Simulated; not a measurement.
# CuO: energy against volume, part 2 of 4

The task, for CuO: follow the energy without spin against volume, then follow energy and moments against volume.

DFT r2SCAN+U, scalar-relativistic, plane waves, PAW.

### 7 V/V0 = 1.04, start: ferromagnetic

Input file input.yaml:

```yaml
crystal:
  lattice:
    - [2.0171679519, -2.1818894341, 0.0]
    - [2.0171679519, 2.1818894341, 0.0]
    - [0.0, 0.0, 5.2237769386]
  atoms:
    - { symbol: Cu, position: [0.0, 0.5, 0.0], spin: 1.0 }
    - { symbol: Cu, position: [0.5, 0.0, 0.5], spin: 1.0 }
    - { symbol: O, position: [0.5, 0.5, 0.25] }
    - { symbol: O, position: [0.5, 0.5, 0.75] }
basis:
  ecutwfc: 500
kpoints:
  mp_grid: { grid: [12, 12, 8] }
hamiltonian:
  xc: r2scan
  hubbard: { sites: [{ species: Cu, l: d, u_eff: 4.0 }] }
scf:
  occupations: { method: gaussian, width: 0.02 }
output:
  forces: true
  stress: true
  eigenvalues: true
  populations: true
magnetization:
  spin_polarized: true
```

On the command line:

```
> dft run input.yaml --threads 1 --pin off --max-ram 2560MiB --backend cpu --events-out ev --progress --plain --runs-dir out
```

Output:

```text
Warning: RAYON_NUM_THREADS=1 ignored (pool sized by the plan → 1); use --threads N
Cu: projections on atomic orbitals take those of the free atom [Ne] 3s2 3p6 3d10 4s1, of charge +0.00 (hamiltonian.pseudopotentials.projection_atoms); the dataset's partial waves leave at most 2.0e-6 of an orbital's norm unspanned inside its sphere
O: projections on atomic orbitals take those of the free atom [He] 2s2 2p4, of charge +0.00 (hamiltonian.pseudopotentials.projection_atoms); the dataset's partial waves leave at most 1.9e-8 of an orbital's norm unspanned inside its sphere
Engine: dft, x86_64-unknown-linux-gnu
Pseudopotentials: kind: paw
Pseudopotential: Cu, paw, valence charge 19, recommended cutoff 500 eV (meta_gga), Cu.paw
Pseudopotential: O, paw, valence charge 6, recommended cutoff 500 eV (meta_gga), O.paw
Functional definition: r2SCAN
  parameter k0 = 0.174
  parameter k1 = 0.065
  parameter a1 = 4.9479
  exchange = r2scan_x(k0 = k0, k1 = k1, a1 = a1)
  correlation = r2scan_c
Crystal: 4 atoms, lattice volume = 45.982 Å³
Basis set: ecut = 500 eV, 1159 PW (Γ), exchange–correlation on 96×96×160 points (64 copies of the dense FFT grid, shifted against one another)
Bands: 32, of which v1, the nominal top of the filled ones, is band 25 counted from 1 (24 counted from 0)
Symmetry: 8 space group operations
Space group: Cccm (ITA 66), of the structure as read, at distance tolerance 3.6e-5 Å
Magnetic group: BNS 66.491 (UNI 589), of the structure as read, at distance tolerance 3.6e-5 Å
k-points: 215 of 1152
Non-local potential: Cu, projectors of the file, l = 0: 3, l = 1: 2, l = 2: 3, l = 3: 1
Non-local potential: O, projectors of the file, l = 0: 2, l = 1: 2, l = 2: 1
PAW form: soft (Blöchl's): semilocal exchange-correlation on the pseudo side does not see the compensation charge
PAW frozen core: Cu, regenerated for the run's functional (the file was generated under x = pbe(κ = 0.804, μ = 0.2195149727645171), c = pbe(β = 0.06672455060314922))
PAW frozen core: O, regenerated for the run's functional (the file was generated under x = pbe(κ = 0.804, μ = 0.2195149727645171), c = pbe(β = 0.06672455060314922))
PAW one-centre angular grid: Cu, 590 points (default); XC on 160 Gauss nodes
PAW one-centre angular grid: O, 302 points (default); XC on 160 Gauss nodes
Initial density: superposition of atomic densities (chi_scale 0.1, normalization cell, long waves kept (reshape's long-wave potential 0.00 eV rms))
Starting moments: Σ|m| = 2 μB on 2 of 4 sites
Initial wavefunctions: pseudopotential atomic-orbital guess
Functional: x = r2scan, c = r2scan; τ floored in thin density (d = 2e-4 eV/Å³)
SCF iter   1: F=—  HF=-14394.554195 eV  |F-HF|=—  |Δ(HF+E_count)|=         —  Δρ=1.13e-1 (↑5.59e-2 ↓1.13e-1)  dr2=1.85e0  dr2_τ=2.71e-2  dr2_m=2.65e0  M=0.521 μB ∫|m|=0.591 μB  β_m=0.30  ethr=3.10e-3  ⟨swp⟩=4.9  Hψ=49241  notcnv=0
preconditioner: auto → Kerker (q_TF=auto, 2.767 Å⁻¹)  [metal: Δε(μ)=0.002 eV  Ē_g=14.543 eV  σ=0.020 eV  W_gap=0.05  n_scr=16 (ndim 8)  ℏωp=31.9 eV  f_vac=0.013  D(μ)=1.94/eV (n_scr^D=16)]
spin=Collinear: Kerker preconditioning applied to the charge; magnetization (m = ρ↑ − ρ↓) channel mixes plain (no charge-response kernel on spin).
SCF iter   2: F=—  HF=-14394.701669 eV  |F-HF|=—  |Δ(HF+E_count)|=   1.47e-1  Δρ=5.34e-2 (↑5.34e-2 ↓5.05e-2)  dr2=1.64e-1  dr2_τ=1.58e-2  dr2_m=9.92e-1  M=0.710 μB ∫|m|=0.767 μB  β_m=0.30  ethr=3.10e-3  ⟨swp⟩=2.4  Hψ=23056  notcnv=0  defer=1006  κ⁻¹=1.0e0(r=1)
SCF iter   3: F=—  HF=-14395.035090 eV  |F-HF|=—  |Δ(HF+E_count)|=   3.33e-1  Δρ=3.60e-2 (↑3.60e-2 ↓3.24e-2)  dr2=1.22e-1  dr2_τ=5.89e-3  dr2_m=4.03e-1  M=0.843 μB ∫|m|=0.896 μB  β_m=0.30  ethr=3.28e-4  ⟨swp⟩=2.1  Hψ=20565  notcnv=0  defer=999  κ⁻¹=5.5e-3(r=2)
SCF iter   4: F=—  HF=-14395.328015 eV  |F-HF|=—  |Δ(HF+E_count)|=   2.93e-1  Δρ=2.06e-2 (↑2.06e-2 ↓1.63e-2)  dr2=4.30e-2  dr2_τ=2.31e-3  dr2_m=1.28e-1  M=1.031 μB ∫|m|=1.083 μB  β_m=0.30  ethr=2.44e-4  ⟨swp⟩=2.5  Hψ=24136  notcnv=0  defer=997  κ⁻¹=2.7e-3(r=3)
SCF iter   5: F=—  HF=-14395.440587 eV  |F-HF|=—  |Δ(HF+E_count)|=   1.13e-1  Δρ=1.44e-2 (↑1.44e-2 ↓1.07e-2)  dr2=5.27e-2  dr2_τ=1.57e-3  dr2_m=5.39e-2  M=1.223 μB ∫|m|=1.277 μB  β_m=1.00  ethr=8.60e-5  ⟨swp⟩=2.1  Hψ=22457  notcnv=0  defer=995  κ⁻¹=1.2e-4(r=4)
SCF iter   6: F=—  HF=-14395.532418 eV  |F-HF|=—  |Δ(HF+E_count)|=   9.18e-2  Δρ=2.00e-2 (↑1.19e-2 ↓2.00e-2)  dr2=1.00e-1  dr2_τ=2.48e-3  dr2_m=8.96e-2  M=1.573 μB ∫|m|=1.644 μB  β_m=1.00  ethr=8.60e-5  ⟨swp⟩=2.1  Hψ=23648  notcnv=0  defer=1008  κ⁻¹=1.6e-5(r=5)
SCF iter   7: F=—  HF=-14395.777672 eV  |F-HF|=—  |Δ(HF+E_count)|=   2.45e-1  Δρ=4.08e-2 (↑1.91e-2 ↓4.08e-2)  dr2=1.06e0  dr2_τ=6.67e-3  dr2_m=1.26e-1  M=1.886 μB ∫|m|=1.980 μB  β_m=1.00  ethr=8.60e-5  ⟨swp⟩=2.9  Hψ=27866  notcnv=0  defer=1026  κ⁻¹=1.2e-5(r=6)
SCF iter   8: F=—  HF=-14396.038814 eV  |F-HF|=—  |Δ(HF+E_count)|=   2.61e-1  Δρ=4.67e-2 (↑3.08e-2 ↓4.67e-2)  dr2=2.17e0  dr2_τ=7.71e-3  dr2_m=4.26e-2  M=2.000 μB ∫|m|=2.123 μB  β_m=1.00  ethr=8.60e-5  ⟨swp⟩=2.1  Hψ=27541  notcnv=0  defer=1107  κ⁻¹=1.0e-6(r=7)
SCF iter   9: F=—  HF=-14396.137467 eV  |F-HF|=—  |Δ(HF+E_count)|=   9.87e-2  Δρ=4.03e-2 (↑3.57e-2 ↓4.03e-2)  dr2=2.13e0  dr2_τ=6.58e-3  dr2_m=3.19e-3  M=2.000 μB ∫|m|=2.138 μB  β_m=1.00  ethr=8.60e-5  ⟨swp⟩=2.4  Hψ=20738  notcnv=0  defer=1142  κ⁻¹=1.0e-6(r=8)
SCF iter  10: F=—  HF=-14396.005063 eV  |F-HF|=—  |Δ(HF+E_count)|=   1.32e-1  Δρ=2.75e-2 (↑2.75e-2 ↓2.35e-2)  dr2=9.36e-1  dr2_τ=3.85e-3  dr2_m=2.00e-3  M=2.000 μB ∫|m|=2.136 μB  β_m=1.20  ethr=8.60e-5  ⟨swp⟩=2.9  Hψ=27036  notcnv=0  defer=1164
Mixer restart at iter 10: flushing history
spin-set hold released at iteration 10 (site moments contracting): the magnetisation degrees of freedom join the quasi-Newton model from the next iteration; the mixer history was flushed
SCF iter  11: F=—  HF=-14395.949621 eV  |F-HF|=—  |Δ(HF+E_count)|=   5.54e-2  Δρ=1.23e-2 (↑1.23e-2 ↓6.30e-3)  dr2=1.45e-1  dr2_τ=1.97e-3  dr2_m=4.73e-3  M=2.000 μB ∫|m|=2.137 μB  β_m=1.20  ethr=8.60e-5  ⟨swp⟩=3.0  Hψ=28804  notcnv=0  defer=1164  κ⁻¹=1.0e0(r=1)
SCF iter  12: F=—  HF=-14395.975912 eV  |F-HF|=—  |Δ(HF+E_count)|=   2.63e-2  Δρ=5.57e-3 (↑3.62e-3 ↓5.57e-3)  dr2=2.94e-2  dr2_τ=1.63e-4  dr2_m=1.07e-3  M=2.000 μB ∫|m|=2.153 μB  β_m=1.20  ethr=8.60e-5  ⟨swp⟩=2.0  Hψ=27497  notcnv=0  defer=1165  κ⁻¹=4.1e-2(r=2)
SCF iter  13: F=—  HF=-14395.973940 eV  |F-HF|=—  |Δ(HF+E_count)|=   1.97e-3  Δρ=3.56e-3 (↑3.08e-3 ↓3.56e-3)  dr2=1.58e-2  dr2_τ=1.16e-4  dr2_m=1.21e-4  M=2.000 μB ∫|m|=2.158 μB  β_m=1.20  ethr=5.88e-5  ⟨swp⟩=2.0  Hψ=14789  notcnv=0  defer=1165  κ⁻¹=2.6e-3(r=3)
SCF iter  14: F=—  HF=-14395.972231 eV  |F-HF|=—  |Δ(HF+E_count)|=   1.71e-3  Δρ=1.92e-3 (↑1.57e-3 ↓1.92e-3)  dr2=2.69e-3  dr2_τ=4.77e-5  dr2_m=2.73e-5  M=2.000 μB ∫|m|=2.165 μB  β_m=1.20  ethr=3.17e-5  ⟨swp⟩=2.2  Hψ=21583  notcnv=0  defer=1165  κ⁻¹=8.6e-4(r=4)
SCF iter  15: F=—  HF=-14395.973818 eV  |F-HF|=—  |Δ(HF+E_count)|=   1.59e-3  Δρ=1.99e-3 (↑9.93e-4 ↓1.99e-3)  dr2=1.95e-3  dr2_τ=1.65e-5  dr2_m=1.40e-4  M=2.000 μB ∫|m|=2.166 μB  β_m=1.20  ethr=5.37e-6  ⟨swp⟩=2.0  Hψ=23313  notcnv=0  defer=1162  κ⁻¹=2.0e-4(r=5)
SCF iter  16: F=—  HF=-14395.974478 eV  |F-HF|=—  |Δ(HF+E_count)|=   6.60e-4  Δρ=1.27e-3 (↑7.54e-4 ↓1.27e-3)  dr2=9.26e-4  dr2_τ=6.02e-6  dr2_m=3.93e-5  M=2.000 μB ∫|m|=2.166 μB  β_m=1.20  ethr=3.90e-6  ⟨swp⟩=1.0  Hψ=12598  notcnv=0  defer=1162  κ⁻¹=4.8e-5(r=6)
SCF iter  17: F=—  HF=-14395.974901 eV  |F-HF|=—  |Δ(HF+E_count)|=   4.23e-4  Δρ=3.66e-4 (↑1.91e-4 ↓3.66e-4)  dr2=1.10e-4  dr2_τ=5.88e-7  dr2_m=5.15e-6  M=2.000 μB ∫|m|=2.166 μB  β_m=1.20  ethr=1.85e-6  ⟨swp⟩=2.3  Hψ=20666  notcnv=0  defer=1162  κ⁻¹=1.2e-5(r=7)
SCF iter  18: F=—  HF=-14395.974870 eV  |F-HF|=—  |Δ(HF+E_count)|=   3.08e-5  Δρ=1.26e-4 (↑1.20e-4 ↓1.26e-4)  dr2=1.86e-5  dr2_τ=1.11e-7  dr2_m=1.02e-7  M=2.000 μB ∫|m|=2.166 μB  β_m=1.20  ethr=2.20e-7  ⟨swp⟩=2.3  Hψ=19591  notcnv=0  defer=1162  κ⁻¹=4.1e-6(r=8)
SCF iter  19: F=—  HF=-14395.974902 eV  |F-HF|=—  |Δ(HF+E_count)|=   3.21e-5  Δρ=1.33e-4 (↑9.38e-5 ↓1.33e-4)  dr2=1.09e-5  dr2_τ=6.17e-8  dr2_m=3.83e-7  M=2.000 μB ∫|m|=2.166 μB  β_m=1.20  ethr=3.71e-8  ⟨swp⟩=2.0  Hψ=22958  notcnv=0  defer=1162  κ⁻¹=1.5e-5(r=8)
SCF iter  20: F=—  HF=-14395.974907 eV  |F-HF|=—  |Δ(HF+E_count)|=   5.13e-6  Δρ=4.82e-5 (↑4.73e-5 ↓4.82e-5)  dr2=1.70e-6  dr2_τ=2.91e-8  dr2_m=1.18e-8  M=2.000 μB ∫|m|=2.166 μB  β_m=1.20  ethr=2.19e-8  ⟨swp⟩=2.0  Hψ=21586  notcnv=0  defer=1162  κ⁻¹=1.4e-5(r=8)
SCF iter  21: F=—  HF=-14395.974909 eV  |F-HF|=—  |Δ(HF+E_count)|=   1.94e-6  Δρ=1.66e-5 (↑1.59e-5 ↓1.66e-5)  dr2=1.86e-7  dr2_τ=3.97e-9  dr2_m=3.70e-9  M=2.000 μB ∫|m|=2.166 μB  β_m=1.20  ethr=3.40e-9  ⟨swp⟩=2.0  Hψ=19984  notcnv=0  defer=1162  κ⁻¹=7.0e-6(r=8)
SCF iter  22: F=-14395.974910 eV  HF=-14395.974910 eV  |F-HF|=1.42e-7  |Δ(HF+E_count)|=   5.88e-7  Δρ=7.46e-6 (↑7.46e-6 ↓7.44e-6)  dr2=3.95e-8  dr2_τ=9.14e-10  dr2_m=3.92e-10  M=2.000 μB ∫|m|=2.166 μB  ethr=2.00e-10  ⟨swp⟩=8.5  Hψ=57334  notcnv=0
SCF 1 converged in 22 iterations: F = -14395.974910 eV  dr2 = 3.95e-8
this state was not tested for a lower state beside it, because the mixer in use, unlike msr1, does not test its closes by its own steps (another_mixer; see scf.mixing.algorithm and scf.lower_state_search)
SCF converged after 22 iterations
Magnetization: 2.0000 μB (26.0000 up, 24.0000 down)
Absolute magnetization: 2.1396 μB (∫|ρ↑−ρ↓|, with the PAW one-centre terms)
Spin contamination: 0.0068 ħ² per cell (⟨S²⟩ above its minimum at these occupations)
Per-site moments (μB) at R_I (Å): [(0.6836844654278498, 0.8159675790052673), (0.6836844654278491, 0.8159675790052673), (0.3205297139745995, 0.8159675790052673), (0.3205297139745995, 0.8159675790052673)]
Free energy (F): -14395.974910 eV
Harris-Foulkes:  -14395.974910 eV  (|F-HF|=1.42e-7)
Internal energy: -14395.974910 eV  (E = F + TS)
E sigma→0 (E₀):  -14395.974910 eV
Fermi energy:    9.894691 eV
--- Per-component energies (eV) ---
  E_band       = -1063.584245
  E_kinetic    = 939.771650
  E_local      = -10279.356976  (includes V_loc(G=0)·N_el)
  E_nonlocal   = 878.921716
  E_hartree    = 4445.564271
  E_xc         = -310.559035
  E_vxc        = -453.925779  (∫ρ·V_xc dr)
  E_hubbard    = 1.233546  (on-site DFT+U / exact-exchange correction)
  E_vhub       = -34.726623  (the Hubbard potential's part of the band-sum identity)
  E_paw        = -3666.263524  (= ΣΔE_a)
  E_vpaw       = -1035.769000  (= ΣTr[D̂ρ^β])
  E_aug_tail   = 0.002338  (compensation charges beyond the density's cutoff)
  E_vtau       = 30.366312  (kinetic-family band-sum trace: ∫τ·v_τ [+ j·A + Jᵃ·Aᵃ] dr)
  E_ewald      = -6404.622798
  E_core_change = -0.666098  (= ΣΔE_core)
  E_smearing   = -0.000000  (= −TS)
  E_closure    = -0.000000  (closes the sum)
  Σ components = -14395.974910   (vs F -14395.974910, Δ=0.00e0)
--- Forces (eV/Å), atoms counted from 1 ---
  atom   1  Cu     0.00000000     0.00000000    -0.00000000
  atom   2  Cu     0.00000000     0.00000000     0.00000000
  atom   3  O      0.00000000     0.00000000    -0.00000000
  atom   4  O     -0.00000000     0.00000000     0.00000000
  max |Σ_I F_I| component: 1.14e-28 eV/Å
--- Stress (GPa, compression-positive) ---
       -7.921600       0.000000       0.000000
        0.000000      -9.073812      -0.000000
        0.000000      -0.000000      -7.947412
  P = ⅓ Tr σ = -8.3143 GPa (-83.143 kbar)
--- Band table (eV; the first three rows and the last of 430) ---
  k-point 0 ↑: bands = ["-107.6703", "-107.6700", "-63.8345", "-63.8307", "-63.8305", "-63.8303", "-62.7019", "-62.7016", "-10.6179", "-9.3987", "1.3509", "2.1988", "2.3248", "4.0022", "4.1702", "4.3651", "4.6670", "4.7236", "4.8412", "4.9047", "6.0119", "6.5756", "6.5936", "7.4564", "9.1693", "9.3270", "11.1611", "16.4074", "17.2999", "23.5457", "24.7485", "24.8637"]
  k-point 1 ↑: bands = ["-107.6702", "-107.6699", "-63.8344", "-63.8307", "-63.8305", "-63.8305", "-62.7019", "-62.7016", "-10.5785", "-9.4542", "1.4791", "2.2087", "2.3260", "3.9722", "4.1799", "4.3454", "4.6170", "4.6637", "4.8434", "4.9021", "5.9992", "6.6781", "6.7065", "7.2332", "9.1018", "9.2546", "11.3979", "15.7688", "18.0542", "23.6000", "24.8311", "24.9208"]
  k-point 2 ↑: bands = ["-107.6701", "-107.6699", "-63.8339", "-63.8309", "-63.8307", "-63.8305", "-62.7018", "-62.7016", "-10.4636", "-9.6070", "1.8419", "2.2356", "2.3269", "3.8339", "4.2053", "4.3082", "4.5082", "4.5357", "4.8499", "4.8948", "5.9729", "6.7524", "6.9351", "6.9819", "8.9209", "9.0563", "11.9598", "14.9222", "19.2326", "23.7656", "24.2046", "25.0407"]
  k-point 214 ↓: bands = ["-106.3819", "-106.3819", "-62.2841", "-62.2841", "-62.1985", "-62.1985", "-62.1954", "-62.1954", "-8.6239", "-8.6239", "3.6251", "3.6251", "3.8448", "3.8448", "4.9734", "4.9734", "5.2531", "5.2531", "5.5395", "5.5395", "7.1421", "7.1421", "7.3941", "7.3941", "10.9749", "10.9749", "14.2817", "14.2817", "20.5821", "20.5821", "22.3562", "22.3562"]
Occupation matrices written to <dir>
--- Löwdin populations: 4 sites ---
  site symbol       q [e]    m [muB]
     0     Cu     17.8730     0.5987
     1     Cu     17.8730     0.5987
     2      O      7.0030     0.3980
     3      O      7.0030     0.3980
  spilling = 0.004961 (of n_electrons = 50.000000)
```

It took 4.6 min on 1 thread of Intel Xeon at 2.50GHz (Skylake/Cascade Lake), shared host; peak memory 1.1 GiB.

Result: -3598.9937 eV/atom at zero smearing, pressure -8.31 GPa and a gap of 0.35 eV on the mesh. Site moments in spheres: Cu +0.68 (×2), O +0.32 (×2) μB; cell moment 2.00 μB. The log warns that the state wasn't tested for a lower one.

[end of part 2 of 4]
